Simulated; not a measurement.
# LaTlO2: from a guess to a relaxed structure

Aim: relax a trial structure of LaTlO2 and see where it ends.

Method: DFT PBE, scalar-relativistic, plane waves, PAW.

3 further runs of the same task are left out: 2 that didn't finish, 1 set aside as unsound or not needed.

## 1. Starting point

Symmetry: P4/mmm, No. 123, tetragonal system. Conventional cell: a = 3.944 Å, b = 3.944 Å, c = 5.581 Å, α = 90.00°, β = 90.00°, γ = 90.00°. La (site symmetry 4/mmm) has 6 O at 2.79 Å as nearest neighbours. Tl (site symmetry 4/mmm) is surrounded by 6 O at 2.79 Å. O (site symmetry 4/mmm) has 4 La at 2.79 Å and 2 Tl at 2.79 Å as nearest neighbours. Around O (site symmetry 4/mmm) lie 4 Tl at 2.79 Å and 2 La at 2.79 Å.

As a file:

```cif
data_structure
_symmetry_space_group_name_H-M 'P4/mmm'
_symmetry_Int_Tables_number 123
_cell_length_a 3.9442
_cell_length_b 3.9442
_cell_length_c 5.5814
_cell_angle_alpha 90.000
_cell_angle_beta 90.000
_cell_angle_gamma 90.000
_cell_volume 86.83
loop_
_atom_site_label
_atom_site_type_symbol
_atom_site_symmetry_multiplicity
_atom_site_Wyckoff_symbol
_atom_site_fract_x
_atom_site_fract_y
_atom_site_fract_z
_atom_site_occupancy
La1 La 1 d 0.50000 0.50000 0.50000 1
Tl1 Tl 1 a 0.00000 0.00000 0.00000 1
O1 O 1 b 0.00000 0.00000 0.50000 1
O2 O 1 c 0.50000 0.50000 0.00000 1
```

The cell is invented: species swapped into a database cell of GeTe2Pb (P4/mmm, No. 123), with Tl on the Ge sites, O on the Te sites and La on the Pb sites. Lengths come from tabulated atomic sizes and are only a guess.

## 2. A first look at the guess

Contents of input.yaml:

```yaml
crystal:
  lattice:
    - [3.94415188, 0.0, 0.0]
    - [0.0, 3.94415188, 0.0]
    - [0.0, 0.0, 5.58139549]
  atoms:
    - { symbol: La, position: [0.5, 0.5, 0.5] }
    - { symbol: Tl, position: [0.0, 0.0, 0.0] }
    - { symbol: O, position: [0.0, 0.0, 0.5] }
    - { symbol: O, position: [0.5, 0.5, 0.0] }
basis:
  ecutwfc: 420
kpoints:
  mp_grid: { grid: [4, 4, 4] }
hamiltonian:
  xc: pbe
scf:
  occupations: { method: gaussian, width: 0.1 }
  lower_state_search: "off"
output:
  forces: true
  stress: true
  eigenvalues: true
```

Run with:

```console
dft run input.yaml --threads 1 --pin off --max-ram 2048MiB --backend cpu --events-out ev --progress --plain --runs-dir out
```

What it wrote, shortened:

```text
Warning: RAYON_NUM_THREADS=1 ignored (pool sized by the plan → 1); use --threads N
[...]
Pseudopotentials: kind: paw
Pseudopotential: La, paw, valence charge 11, recommended cutoff 420 eV (normal), La.paw
Pseudopotential: Tl, paw, valence charge 13, recommended cutoff 420 eV (normal), Tl.paw
Pseudopotential: O, paw, valence charge 6, recommended cutoff 420 eV (normal), O.paw
Functional definition: PBE
[...]
Crystal: 4 atoms, lattice volume = 86.826 Å³
Basis set: ecut = 420 eV, 1715 PW (Γ), exchange–correlation on 54×54×80 points (8 copies of the dense FFT grid, shifted against one another)
Bands: 22, of which v1, the nominal top of the filled ones, is band 18 counted from 1 (17 counted from 0)
Symmetry: 16 space group operations
Space group: P4/mmm (ITA 123), of the structure as read, at distance tolerance 4.4e-5 Å
k-points: 18 of 64
[...]
SCF iter   1: F=—  HF=-18831.072410 eV  |F-HF|=—  |Δ(HF+E_count)|=         —  Δρ=4.76e-3  dr2=3.43e-2  ethr=1.77e-3  ⟨swp⟩=4.1  Hψ=1483  notcnv=0
[...]
SCF iter   8: F=-18831.064231 eV  HF=-18831.064231 eV  |F-HF|=2.04e-8  |Δ(HF+E_count)|=   1.57e-7  Δρ=6.15e-6  dr2=4.11e-8  ethr=2.78e-10  ⟨swp⟩=6.1  Hψ=1852  notcnv=0
[...]
SCF converged after 8 iterations
Free energy (F): -18831.064231 eV
[...]
E sigma→0 (E₀):  -18831.062138 eV
Entropy (-TS):   -0.004185 eV (-1.046 meV/atom)
Fermi energy:    9.118925 eV
[...]
--- Forces (eV/Å), atoms counted from 1 ---
  atom   1  La     0.00000000    -0.00000000     0.00000000
  atom   2  Tl    -0.00000000     0.00000000     0.00000000
  atom   3  O     -0.00000000     0.00000000     0.00000000
  atom   4  O      0.00000000     0.00000000     0.00000000
[...]
--- Stress (GPa, compression-positive) ---
       -9.420481       0.000000       0.000000
        0.000000      -9.420481       0.000000
        0.000000       0.000000     -14.130876
  P = ⅓ Tr σ = -10.9906 GPa (-109.906 kbar)
--- Band table (eV; the first three rows and the last of 18) ---
  k-point 0: bands = ["-24.7534", "-8.6522", "-8.2869", "-8.1824", "-8.1824", "-7.6365", "-1.5578", "-1.4941", "-1.4941", "-1.3911", "-1.3421", "4.0315", "5.2029", "5.8336", "5.8336", "6.8309", "6.8309", "6.8310", "8.6779", "9.7883", "10.0060", "10.1128"]
[...]
```

It took 5 s on 1 thread of Arm Neoverse N1, shared host; peak memory 0.35 GiB.

The probe gives pressure -11.0 GPa, largest force 0.00 eV/Å, gap on this mesh none (metal). A guess like this is first relaxed loosely on the coarse mesh.

## 3. A loose first relaxation

Edit input.yaml of step 2 so:

```diff
@@ -23 +23,6 @@
   eigenvalues: true
+relax:
+  adjacent_minimum: "off"
+  f_tol: 0.04
+  max_steps: 70
+  cell: { stress_tol: 0.4 }
```

Run with:

```console
dft run input.yaml --threads 1 --pin off --max-ram 2048MiB --backend cpu --events-out ev --progress --plain --runs-dir out
```

What it wrote:

```text
Warning: RAYON_NUM_THREADS=1 ignored (pool sized by the plan → 1); use --threads N
Engine: dft, aarch64-unknown-linux-gnu
[... 5 set-up lines as earlier in the session ...]
  parameter kappa = 0.804
  parameter beta = 0.06672455060314922
  exchange = pbe_x(kappa = kappa, mu = beta*pi^2/3)
  correlation = pbe_c(beta = beta)
Crystal: 4 atoms, lattice volume = 86.826 Å³
Basis set: ecut = 420 eV, 1715 PW (Γ), exchange–correlation on 54×54×80 points (8 copies of the dense FFT grid, shifted against one another)
Bands: 22, of which v1, the nominal top of the filled ones, is band 18 counted from 1 (17 counted from 0)
[... 2 set-up lines as earlier in the session ...]
k-points: 18 of 64
Non-local potential: La, projectors of the file, l = 0: 3, l = 1: 2, l = 2: 2, l = 3: 3
Non-local potential: Tl, projectors of the file, l = 0: 2, l = 1: 2, l = 2: 2, l = 3: 1
Non-local potential: O, projectors of the file, l = 0: 2, l = 1: 2, l = 2: 1
PAW form: soft (Blöchl's): semilocal exchange-correlation on the pseudo side does not see the compensation charge
PAW one-centre angular grid: La, 590 points (default); XC on 64 Gauss nodes
PAW one-centre angular grid: Tl, 590 points (default); XC on 64 Gauss nodes
PAW one-centre angular grid: O, 110 points (default); XC on 64 Gauss nodes
Initial density: superposition of atomic densities (neutral atoms: chi_scale 0, normalization atom), corrected by the library's trained network
Initial wavefunctions: pseudopotential atomic-orbital guess
Functional: x = pbe(κ = 0.804, μ = 0.2195149727645171), c = pbe(β = 0.06672455060314922)
SCF iter   1: F=—  HF=-18831.072410 eV  |F-HF|=—  |Δ(HF+E_count)|=         —  Δρ=4.76e-3  dr2=3.43e-2  ethr=1.77e-3  ⟨swp⟩=4.1  Hψ=1483  notcnv=0
preconditioner: auto → Resta (q_TF=auto, 2.356 Å⁻¹)  ε∞=5.9  [insulator: Δε(μ)=0.350 eV  Ē_g=10.500 eV  σ=0.100 eV  W_gap=0.54  n_scr=20 (ndim 8)  ℏωp=23.2 eV  f_vac=0.000  D(μ)=0.83/eV (n_scr^D=2)  ε∞_Penn≈5.9]
SCF iter   2: F=—  HF=-18831.066797 eV  |F-HF|=—  |Δ(HF+E_count)|=   5.61e-3  Δρ=3.27e-3  dr2=9.47e-3  ethr=9.52e-5  ⟨swp⟩=2.3  Hψ=763  notcnv=0
SCF iter   3: F=—  HF=-18831.065221 eV  |F-HF|=—  |Δ(HF+E_count)|=   1.58e-3  Δρ=1.57e-3  dr2=4.05e-3  ethr=2.63e-5  ⟨swp⟩=2.0  Hψ=631  notcnv=0
SCF iter   4: F=—  HF=-18831.064395 eV  |F-HF|=—  |Δ(HF+E_count)|=   8.26e-4  Δρ=5.03e-4  dr2=3.81e-4  ethr=1.12e-5  ⟨swp⟩=2.0  Hψ=514  notcnv=0
SCF iter   5: F=—  HF=-18831.064346 eV  |F-HF|=—  |Δ(HF+E_count)|=   4.82e-5  Δρ=7.37e-4  dr2=5.02e-4  ethr=1.06e-6  ⟨swp⟩=2.2  Hψ=743  notcnv=0
SCF iter   6: F=—  HF=-18831.064259 eV  |F-HF|=—  |Δ(HF+E_count)|=   8.76e-5  Δρ=7.82e-5  dr2=7.82e-6  ethr=1.06e-6  ⟨swp⟩=2.0  Hψ=579  notcnv=0
SCF iter   7: F=—  HF=-18831.064230 eV  |F-HF|=—  |Δ(HF+E_count)|=   2.83e-5  Δρ=2.70e-5  dr2=6.06e-7  ethr=2.17e-8  ⟨swp⟩=2.0  Hψ=670  notcnv=0
SCF iter   8: F=-18831.064231 eV  HF=-18831.064231 eV  |F-HF|=2.04e-8  |Δ(HF+E_count)|=   1.56e-7  Δρ=6.15e-6  dr2=4.12e-8  ethr=2.78e-10  ⟨swp⟩=6.1  Hψ=1852  notcnv=0
SCF 1 converged in 8 iterations: F = -18831.064231 eV  dr2 = 4.12e-8
relax step   1: F+E_penalty+E_count = -18831.06423065 eV  Δ(F+E_penalty+E_count) = +0.000e0 eV  max|allowed force component| = 1.306e-28 eV/Å  Δτ_max = 0.0000 Å  P = -10.991 GPa  Ω = 86.826 Å³  (8 SCF iters, dr2 threshold 1.00e-7 eV, accepted)
Crystal: 4 atoms, lattice volume = 77.316 Å³
Basis set: ecut = 420 eV, 1505 PW (Γ), exchange–correlation on 54×54×80 points (8 copies of the dense FFT grid, shifted against one another)
Initial density: handed on by an earlier stage of this run
Initial wavefunctions: those handed on with the density
iter 1 solved again at ethr=2.30e-4 eV; its pass at ethr=3.10e-3 eV (dr2=8.28e-2 eV) is discarded
SCF iter   1: F=—  HF=-18831.600651 eV  |F-HF|=—  |Δ(HF+E_count)|=         —  Δρ=7.27e-3  dr2=8.36e-2  ethr=2.30e-4  ⟨swp⟩=1.8  Hψ=2608  notcnv=0
preconditioner: auto → Resta (q_TF=auto, 2.402 Å⁻¹)  ε∞=6.4  [insulator: Δε(μ)=0.123 eV  Ē_g=10.607 eV  σ=0.100 eV  W_gap=0.62  n_scr=20 (ndim 8)  ℏωp=24.6 eV  f_vac=0.000  D(μ)=2.01/eV (n_scr^D=14)  ε∞_Penn≈6.4]
SCF iter   2: F=—  HF=-18831.592197 eV  |F-HF|=—  |Δ(HF+E_count)|=   8.45e-3  Δρ=2.64e-3  dr2=8.59e-3  ethr=2.30e-4  ⟨swp⟩=2.1  Hψ=479  notcnv=0
SCF iter   3: F=—  HF=-18831.591277 eV  |F-HF|=—  |Δ(HF+E_count)|=   9.20e-4  Δρ=1.42e-3  dr2=2.71e-3  ethr=2.39e-5  ⟨swp⟩=2.0  Hψ=501  notcnv=0
SCF iter   4: F=—  HF=-18831.591091 eV  |F-HF|=—  |Δ(HF+E_count)|=   1.86e-4  Δρ=6.43e-4  dr2=6.12e-4  ethr=7.52e-6  ⟨swp⟩=2.0  Hψ=510  notcnv=0
SCF iter   5: F=—  HF=-18831.591069 eV  |F-HF|=—  |Δ(HF+E_count)|=   2.17e-5  Δρ=2.69e-4  dr2=7.43e-5  ethr=1.70e-6  ⟨swp⟩=2.1  Hψ=544  notcnv=0
SCF iter   6: F=—  HF=-18831.591068 eV  |F-HF|=—  |Δ(HF+E_count)|=   1.59e-6  Δρ=7.63e-5  dr2=5.01e-6  ethr=2.06e-7  ⟨swp⟩=2.1  Hψ=542  notcnv=0
SCF iter   7: F=-18831.591068 eV  HF=-18831.591068 eV  |F-HF|=3.53e-8  |Δ(HF+E_count)|=   4.03e-7  Δρ=1.72e-5  dr2=2.39e-7  ethr=1.11e-9  ⟨swp⟩=5.3  Hψ=2059  notcnv=0
SCF 2 converged in 7 iterations: F = -18831.591068 eV  dr2 = 2.39e-7
relax step   2: F+E_penalty+E_count = -18831.59106810 eV  Δ(F+E_penalty+E_count) = -5.268e-1 eV  max|allowed force component| = 5.695e-30 eV/Å  Δτ_max = 0.0000 Å  P = -4.445 GPa  Ω = 77.316 Å³  energy of the carried Pulay correction = +1.872e-2 eV  (7 SCF iters, dr2 threshold 4.00e-7 eV, accepted)
Crystal: 4 atoms, lattice volume = 71.508 Å³
Basis set: ecut = 420 eV, 1401 PW (Γ), exchange–correlation on 54×54×80 points (8 copies of the dense FFT grid, shifted against one another)
iter 1 solved again at ethr=5.34e-5 eV; its pass at ethr=3.10e-3 eV (dr2=1.92e-2 eV) is discarded
SCF iter   1: F=—  HF=-18831.676432 eV  |F-HF|=—  |Δ(HF+E_count)|=         —  Δρ=4.33e-3  dr2=1.95e-2  ethr=5.34e-5  ⟨swp⟩=2.3  Hψ=2923  notcnv=0
preconditioner: auto → Kerker (q_TF=auto, 2.433 Å⁻¹)  [metal: Δε(μ)=0.150 eV  Ē_g=10.985 eV  σ=0.100 eV  W_gap=0.50  n_scr=18 (ndim 8)  ℏωp=25.6 eV  f_vac=0.000  D(μ)=1.23/eV (n_scr^D=6)]
SCF iter   2: F=—  HF=-18831.672984 eV  |F-HF|=—  |Δ(HF+E_count)|=   3.45e-3  Δρ=2.61e-3  dr2=7.76e-3  ethr=5.34e-5  ⟨swp⟩=2.1  Hψ=464  notcnv=0
preconditioner: auto → Resta (q_TF=auto, 2.433 Å⁻¹)  ε∞=6.4  [insulator: Δε(μ)=0.196 eV  Ē_g=11.046 eV  σ=0.100 eV  W_gap=0.55  n_scr=18 (ndim 8)  ℏωp=25.6 eV  f_vac=0.000  D(μ)=0.99/eV (n_scr^D=2)  ε∞_Penn≈6.4]
SCF iter   3: F=—  HF=-18831.671134 eV  |F-HF|=—  |Δ(HF+E_count)|=   1.85e-3  Δρ=1.83e-3  dr2=2.99e-3  ethr=2.16e-5  ⟨swp⟩=2.0  Hψ=668  notcnv=0
SCF iter   4: F=—  HF=-18831.670621 eV  |F-HF|=—  |Δ(HF+E_count)|=   5.13e-4  Δρ=5.68e-4  dr2=4.14e-4  ethr=8.31e-6  ⟨swp⟩=2.0  Hψ=565  notcnv=0
SCF iter   5: F=—  HF=-18831.670516 eV  |F-HF|=—  |Δ(HF+E_count)|=   1.05e-4  Δρ=1.81e-4  dr2=3.61e-5  ethr=1.15e-6  ⟨swp⟩=2.0  Hψ=612  notcnv=0
SCF iter   6: F=—  HF=-18831.670512 eV  |F-HF|=—  |Δ(HF+E_count)|=   3.36e-6  Δρ=2.45e-4  dr2=3.80e-5  ethr=1.00e-7  ⟨swp⟩=2.1  Hψ=695  notcnv=0
SCF iter   7: F=—  HF=-18831.670506 eV  |F-HF|=—  |Δ(HF+E_count)|=   6.10e-6  Δρ=3.57e-5  dr2=1.09e-6  ethr=1.00e-7  ⟨swp⟩=2.0  Hψ=589  notcnv=0
SCF iter   8: F=-18831.670506 eV  HF=-18831.670506 eV  |F-HF|=2.62e-8  |Δ(HF+E_count)|=   1.03e-7  Δρ=7.92e-6  dr2=7.64e-8  ethr=1.11e-9  ⟨swp⟩=6.3  Hψ=1906  notcnv=0
SCF 3 converged in 8 iterations: F = -18831.670506 eV  dr2 = 7.64e-8
relax step   3: F+E_penalty+E_count = -18831.67050628 eV  Δ(F+E_penalty+E_count) = -7.944e-2 eV  max|allowed force component| = 3.412e-29 eV/Å  Δτ_max = 0.0000 Å  P = +2.871 GPa  Ω = 71.508 Å³  energy of the carried Pulay correction = +3.130e-2 eV  (8 SCF iters, dr2 threshold 4.00e-7 eV, accepted)
[... 12 lines left out ...]
relax step   4: F+E_penalty+E_count = -18831.68281274 eV  Δ(F+E_penalty+E_count) = -1.231e-2 eV  max|allowed force component| = 7.075e-30 eV/Å  Δτ_max = 0.0000 Å  P = -0.045 GPa  Ω = 73.566 Å³  energy of the carried Pulay correction = +2.675e-2 eV  (7 SCF iters, dr2 threshold 4.00e-7 eV, accepted)
[... 11 lines left out ...]
relax step   5: F+E_penalty+E_count = -18831.68456286 eV  Δ(F+E_penalty+E_count) = -1.750e-3 eV  max|allowed force component| = 2.662e-30 eV/Å  Δτ_max = 0.0000 Å  P = +0.044 GPa  Ω = 73.591 Å³  energy of the carried Pulay correction = +2.670e-2 eV  (6 SCF iters, dr2 threshold 4.00e-7 eV, accepted)
[... 12 lines left out ...]
relax step   6: F+E_penalty+E_count = -18831.67302281 eV  Δ(F+E_penalty+E_count) = +1.154e-2 eV  max|allowed force component| = 6.557e-30 eV/Å  Δτ_max = 0.0000 Å  P = -0.262 GPa  Ω = 73.591 Å³  stress off target by 5.52e-1 GPa  SCF on the basis re-selected at this cell (its energy is not comparable with the rows above)  (7 SCF iters)
[... 12 lines left out ...]
relax step   7: F+E_penalty+E_count = -18831.67376889 eV  Δ(F+E_penalty+E_count) = -7.461e-4 eV  max|allowed force component| = 1.331e-30 eV/Å  Δτ_max = 0.0000 Å  P = -0.001 GPa  Ω = 73.447 Å³  energy of the carried Pulay correction = +3.115e-4 eV  (6 SCF iters, dr2 threshold 4.00e-7 eV, accepted)
iter 1 solved again at ethr=4.76e-8 eV; its pass at ethr=3.10e-3 eV (dr2=1.71e-5 eV) is discarded
SCF iter   1: F=—  HF=-18831.673721 eV  |F-HF|=—  |Δ(HF+E_count)|=         —  Δρ=1.47e-5  dr2=3.61e-8  ethr=4.76e-8  ⟨swp⟩=3.2  Hψ=2724  notcnv=0
preconditioner: auto → Resta (q_TF=auto, 2.423 Å⁻¹)  ε∞=6.2  [insulator: Δε(μ)=0.410 eV  Ē_g=11.040 eV  σ=0.100 eV  W_gap=0.66  n_scr=18 (ndim 8)  ℏωp=25.3 eV  f_vac=0.000  D(μ)=1.13/eV (n_scr^D=6)  ε∞_Penn≈6.2]
SCF iter   2: F=—  HF=-18831.673704 eV  |F-HF|=—  |Δ(HF+E_count)|=   1.71e-5  Δρ=7.69e-6  dr2=1.65e-8  ethr=1.00e-10  ⟨swp⟩=2.3  Hψ=728  notcnv=0
SCF iter   3: F=—  HF=-18831.673704 eV  |F-HF|=—  |Δ(HF+E_count)|=   2.05e-8  Δρ=4.34e-6  dr2=8.07e-9  ethr=4.59e-11  ⟨swp⟩=2.0  Hψ=691  notcnv=0
SCF iter   4: F=-18831.673704 eV  HF=-18831.673704 eV  |F-HF|=3.27e-11  |Δ(HF+E_count)|=   5.77e-9  Δρ=1.08e-6  dr2=7.91e-10  ethr=7.11e-12  ⟨swp⟩=2.9  Hψ=1496  notcnv=0
SCF 8 converged in 4 iterations: F = -18831.673704 eV  dr2 = 7.91e-10
relax step   8: F+E_penalty+E_count = -18831.67370357 eV  Δ(F+E_penalty+E_count) = +6.531e-5 eV  max|allowed force component| = 5.916e-31 eV/Å  Δτ_max = 0.0000 Å  P = -0.005 GPa  Ω = 73.447 Å³  stress off target by 5.48e-2 GPa  SCF on the basis re-selected at this cell (its energy is not comparable with the rows above)  (4 SCF iters)
basis re-selected at this cell: Δ(F+E_penalty+E_count) = +6.531e-5 eV, ΔP = -0.004 GPa vs the last step (what re-selecting the basis moved, of the pressure what is left beyond the Pulay correction that the steps carried, after the strain that the cell walked since its last selection, with what the two solves' SCF thresholds leave and, on support functions, any second-order correction that the steps lacked; it is no measure of the basis error at this ecutwfc). This SCF's stress stands 5.48e-2 GPa from its target on what of the cell is left free (relax.cell.stress_tol is 4.00e-1 GPa) and its largest allowed force component is 5.92e-31 eV/Å (relax.f_tol is 4.00e-2 eV/Å): within both
SCF converged after 4 iterations
Free energy (F): -18831.673704 eV
Harris-Foulkes:  -18831.673704 eV  (|F-HF|=3.27e-11)
Internal energy: -18831.668036 eV  (E = F + TS)
E sigma→0 (E₀):  -18831.670870 eV
Entropy (-TS):   -0.005668 eV (-1.417 meV/atom)
Fermi energy:    11.522177 eV
--- Per-component energies (eV) ---
  E_band       = 12.607318
  E_kinetic    = 871.478835
  E_local      = -1746.282432  (includes V_loc(G=0)·N_el)
  E_nonlocal   = 510.393775
  E_hartree    = 630.745819
  E_xc         = -518.874489
  E_vxc        = -479.303849  (∫ρ·V_xc dr)
  E_paw        = -15894.865785  (= ΣΔE_a)
  E_vpaw       = -405.175677  (= ΣTr[D̂ρ^β])
  E_aug_tail   = 0.004735  (compensation charges beyond the density's cutoff)
  E_ewald      = -2684.268494
  E_smearing   = -0.005668  (= −TS)
  E_closure    = -0.000000  (closes the sum)
  Σ components = -18831.673704   (vs F -18831.673704, Δ=0.00e0)
--- Forces (eV/Å), atoms counted from 1 ---
  atom   1  La     0.00000000     0.00000000     0.00000000
  atom   2  Tl     0.00000000     0.00000000     0.00000000
  atom   3  O      0.00000000     0.00000000     0.00000000
  atom   4  O      0.00000000     0.00000000     0.00000000
  max |Σ_I F_I| component: 7.89e-31 eV/Å
--- Stress (GPa, compression-positive) ---
        0.020032       0.000000       0.000000
        0.000000       0.020032       0.000000
        0.000000       0.000000      -0.054794
  P = ⅓ Tr σ = -0.0049 GPa (-0.049 kbar)
--- Band table (eV; the first three rows and the last of 18) ---
  k-point 0: bands = ["-21.8864", "-6.9036", "-6.1970", "-5.6072", "-5.3472", "-5.3472", "0.5205", "0.6779", "0.6779", "0.8094", "0.9301", "6.2907", "6.8685", "7.8050", "7.8050", "8.3973", "8.3973", "8.8348", "10.9154", "12.6846", "12.9859", "13.1698"]
  k-point 1: bands = ["-21.8835", "-6.9548", "-6.8503", "-5.3464", "-5.3464", "-4.6330", "0.5222", "0.6805", "0.6805", "0.7492", "0.8098", "5.3142", "7.6732", "7.8603", "7.8603", "8.2637", "8.2637", "8.9317", "10.9164", "12.6763", "12.9883", "13.0959"]
  k-point 2: bands = ["-21.8807", "-7.3094", "-6.8122", "-5.3456", "-5.3456", "-4.0252", "0.5241", "0.5710", "0.6832", "0.6832", "0.8102", "4.9537", "7.0106", "7.9409", "7.9409", "8.1118", "8.1118", "10.3501", "10.9174", "12.5201", "12.6679", "12.9908"]
  k-point 17: bands = ["-21.7583", "-7.1237", "-6.8729", "-5.9503", "-5.9503", "-3.9259", "0.5563", "0.6165", "0.6165", "0.8948", "0.9708", "5.6697", "6.7834", "6.7834", "7.3888", "8.1013", "8.1013", "10.9369", "12.8026", "12.8026", "13.0340", "13.0340"]
--- Relaxed structure (6 steps of the walk, 6 accepted, 2 SCFs on fresh bases) ---
  F+E_penalty+E_count = -18831.67370357 eV   max|allowed force component| = 5.916e-31 eV/Å   (the final SCF, on the basis selected at the relaxed cell)
  cell:  # Å, volume = 73.4475 Å³
    - [3.8052838627342265, -7.719513726484747e-34, 0.0]
    - [-8.57723747387194e-34, 3.8052838627342265, 0.0]
    - [0.0, 0.0, 5.072275590218297]
  atoms:
    - { symbol: La, position: [0.5, 0.5, 0.5] }
    - { symbol: Tl, position: [5.668919130718347e-34, 7.917591379352484e-35, 0.0] }
    - { symbol: O, position: [7.875091622870677e-34, 1.0433004736340175e-34, 0.5] }
    - { symbol: O, position: [0.5, 0.5, 0.0] }
```

It took 40 s on 1 thread of Arm Neoverse N1, shared host; peak memory 0.37 GiB.

The steps of the relaxation:

```csv
step,E - E(step 1) (eV/cell),largest force component (eV/Å),pressure (GPa),volume (Å³)
1,0.0000,0.0000,-10.99,86.83
2,-0.5268,0.0000,-4.44,77.32
3,-0.6063,0.0000,2.87,71.51
4,-0.6186,0.0000,-0.05,73.57
5,-0.6203,0.0000,0.04,73.59
6,-0.6088,0.0000,-0.26,73.59
7,-0.6095,0.0000,0.00,73.45
8,-0.6095,0.0000,0.00,73.45
```

Step 1 is the start. Steps 6, 8 each repeat the geometry before them on a plane-wave basis chosen anew, so the energy can jump there without any move.

|  | before | after | change |
| --- | --- | --- | --- |
| a (Å) | 3.944 | 3.805 | -3.5 % |
| b (Å) | 3.944 | 3.805 | -3.5 % |
| c (Å) | 5.581 | 5.072 | -9.1 % |
| volume (Å³/atom) | 21.71 | 18.36 | -15.4 % |
| shortest distance (Å) | 2.789 | 2.536 | -9.1 % |
| space group (0.01 Å) | P4/mmm | P4/mmm | same |

Forces and stress were held to the start's 16 operations: a distortion of lower symmetry was not tested.

[end of part 1 of 2]
